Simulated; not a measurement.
**SiCl₃F: a short trajectory**

What does SiCl₃F do in its first 10 fs at constant energy, with the temperature set to 1000 K?

Computed with an electronic-structure code, Gaussian basis. Level: r2SCAN/6-31G*.

**1. Structure used throughout**

The structure was relaxed beforehand with PBE0-D4 in a triple-zeta def2 set.

SMILES `F[Si](Cl)(Cl)Cl`, 5 atoms, charge 0, spin multiplicity 1.

Atoms are counted from 1 here; the program's logs count them from 0.

Bond lengths: F1–Si2 1.575 Å, Si2–Cl3 2.014 Å, Si2–Cl4 2.014 Å, Si2–Cl5 2.014 Å. Angles: F1–Si2–Cl3 108.4°, F1–Si2–Cl4 108.4°, F1–Si2–Cl5 108.4°, Cl3–Si2–Cl4 110.6°, Cl3–Si2–Cl5 110.6°, Cl4–Si2–Cl5 110.6°.

**2. Dynamics**

Input file in.yaml:

```yaml
crystal:
  periodic: [false, false, false]
  atoms:
    - {symbol: F, position_ang: [0.874789, -0.931623, 1.042072]}
    - {symbol: Si, position_ang: [0.044600, -0.051463, 0.033821]}
    - {symbol: Cl, position_ang: [-1.596524, 0.626073, 0.985314]}
    - {symbol: Cl, position_ang: [-0.472568, -1.202486, -1.536321]}
    - {symbol: Cl, position_ang: [1.199602, 1.485900, -0.566287]}
basis:
  gaussian: {orbitals: "6-31G*"}
hamiltonian: {xc: {name: r2SCAN}}
md: {timestep: 0.5 fs, n_steps: 20, ensemble: nve, temperature: 1000, initial_velocities: maxwell_boltzmann, seed: 345}
```

Command:

```
dft run in.yaml --threads 4 --pin off --events-out ev --progress --plain --max-ram 10444MiB
```

The log of the run, cut to the lines that bear on the results:

```text
Functional definition: r2SCAN
  name "r2SCAN"
  cite "Furness, Kaplan, Ning, Perdew & Sun, J. Phys. Chem. Lett. 11, 8208 (2020) doi:10.1021/acs.jpclett.0c02405"
  cite "Furness, Kaplan, Ning, Perdew & Sun, J. Phys. Chem. Lett. 11, 9248 (2020) doi:10.1021/acs.jpclett.0c03077"
  parent r2scan
[...]
1007 factors; their error is unknown
[...]
mean field -48162.21987511 eV, -1769.9289348851 hartree, gradient 1.1e-5 eV, S^2 0.000000; 0 other end points of the search recorded, 0 dependent functions left out
[...]
reference -48162.21988384 eV, -1769.9289352058 hartree; 37, 37 occupied and 54, 54 virtual orbitals, 1007 factors
md step     0: t =     0.00 fs  T =  1000.0 K  F+E_penalty+E_count = -48162.21987511 eV  E_kin = 0.387780 eV  conserved = -48161.83209511 eV  (26 SCF iters)
[...]
md step     5: t =     2.50 fs  T =   932.9 K  F+E_penalty+E_count = -48162.19381161 eV  E_kin = 0.361755 eV  conserved = -48161.83205653 eV  (30 SCF iters)
[...]
md step    10: t =     5.00 fs  T =   687.6 K  F+E_penalty+E_count = -48162.09854500 eV  E_kin = 0.266626 eV  conserved = -48161.83191947 eV  (30 SCF iters)
[...]
md step    15: t =     7.50 fs  T =   398.4 K  F+E_penalty+E_count = -48161.98625766 eV  E_kin = 0.154496 eV  conserved = -48161.83176139 eV  (29 SCF iters)
[...]
md step    19: t =     9.50 fs  T =   240.8 K  F+E_penalty+E_count = -48161.92505027 eV  E_kin = 0.093372 eV  conserved = -48161.83167847 eV  (23 SCF iters)
[...]
md step    20: t =    10.00 fs  T =   219.7 K  F+E_penalty+E_count = -48161.91687476 eV  E_kin = 0.085206 eV  conserved = -48161.83166860 eV  (27 SCF iters)
Total energy: -48161.91688345 eV, -1769.9178001470 hartree
Atom 0 at     0.861686    -0.935222     1.115945 Å, force    -0.976871     1.088910    -1.875864 eV/Å
Atom 1 at     0.033604    -0.059552    -0.049447 Å, force     1.418083     0.709145     4.712318 eV/Å
Atom 2 at    -1.611529     0.599692     1.010320 Å, force     0.349696    -0.030306    -0.482481 eV/Å
Atom 3 at    -0.469475    -1.174459    -1.514366 Å, force    -0.692009    -1.687058    -2.279970 eV/Å
Atom 4 at     1.227248     1.492591    -0.586870 Å, force    -0.098900    -0.080691    -0.074003 eV/Å
Dipole moment:    -0.046197    -0.042638    -0.288402 e Å
```


**3. The trajectory**

Step by step, with energies from the first frame:

| time (fs) | T (K) | potential (meV) | conserved (meV) | Si2–Cl4 (Å) |
| --- | --- | --- | --- | --- |
| 0.0 | 1000 | 0.0 | 0.00 | 2.014 |
| 0.5 | 1004 | -1.7 | 0.00 | 2.007 |
| 1.0 | 1000 | 0.1 | 0.00 | 1.999 |
| 1.5 | 986 | 5.4 | 0.01 | 1.991 |
| 2.0 | 964 | 14.2 | 0.02 | 1.984 |
| 2.5 | 933 | 26.1 | 0.04 | 1.977 |
| 3.0 | 895 | 40.9 | 0.06 | 1.969 |
| 3.5 | 850 | 58.2 | 0.09 | 1.963 |
| 4.0 | 800 | 77.7 | 0.11 | 1.956 |
| 4.5 | 745 | 98.9 | 0.14 | 1.950 |
| 5.0 | 688 | 121.3 | 0.18 | 1.944 |
| 5.5 | 628 | 144.5 | 0.21 | 1.938 |
| 6.0 | 568 | 167.8 | 0.24 | 1.933 |
| 6.5 | 509 | 190.7 | 0.27 | 1.928 |
| 7.0 | 452 | 212.8 | 0.31 | 1.924 |
| 7.5 | 398 | 233.6 | 0.33 | 1.920 |
| 8.0 | 350 | 252.6 | 0.36 | 1.916 |
| 8.5 | 306 | 269.4 | 0.38 | 1.914 |
| 9.0 | 270 | 283.5 | 0.40 | 1.911 |
| 9.5 | 241 | 294.8 | 0.42 | 1.910 |
| 10.0 | 220 | 303.0 | 0.43 | 1.908 |

Positions (Å) and forces (eV/Å) at 10.0 fs:

```xyz
5

F     0.862   -0.935    1.116   -0.977    1.089   -1.876
Si    0.034   -0.060   -0.049    1.418    0.709    4.712
Cl   -1.612    0.600    1.010    0.350   -0.030   -0.482
Cl   -0.469   -1.174   -1.514   -0.692   -1.687   -2.280
Cl    1.227    1.493   -0.587   -0.099   -0.081   -0.074
```

**4. Results**

| quantity | value |
| --- | --- |
| length | 20 steps of 0.5 fs |
| temperature, first and last frame | 1000, 220 K |
| temperature, second half | mean 421 K, from 220 to 688 K |
| swing of the potential | 305 meV |
| largest change of the conserved energy | 0.43 meV |
| range of Si2–Cl4 | 1.908 to 2.014 Å |

In words: The conserved energy moves by 0.43 meV, 0.1 % of the potential's swing, so the step is short enough for this stretch. Si2–Cl4 swings most, by 0.11 Å; no bond breaks. A run of 10 fs gives no averages.

A run of the calculation behind this (5 atoms in its input) took 31 s (wall time) on 4 threads of Intel Xeon Platinum 8488C. The host was shared, so the time is rough. The program was a development build.
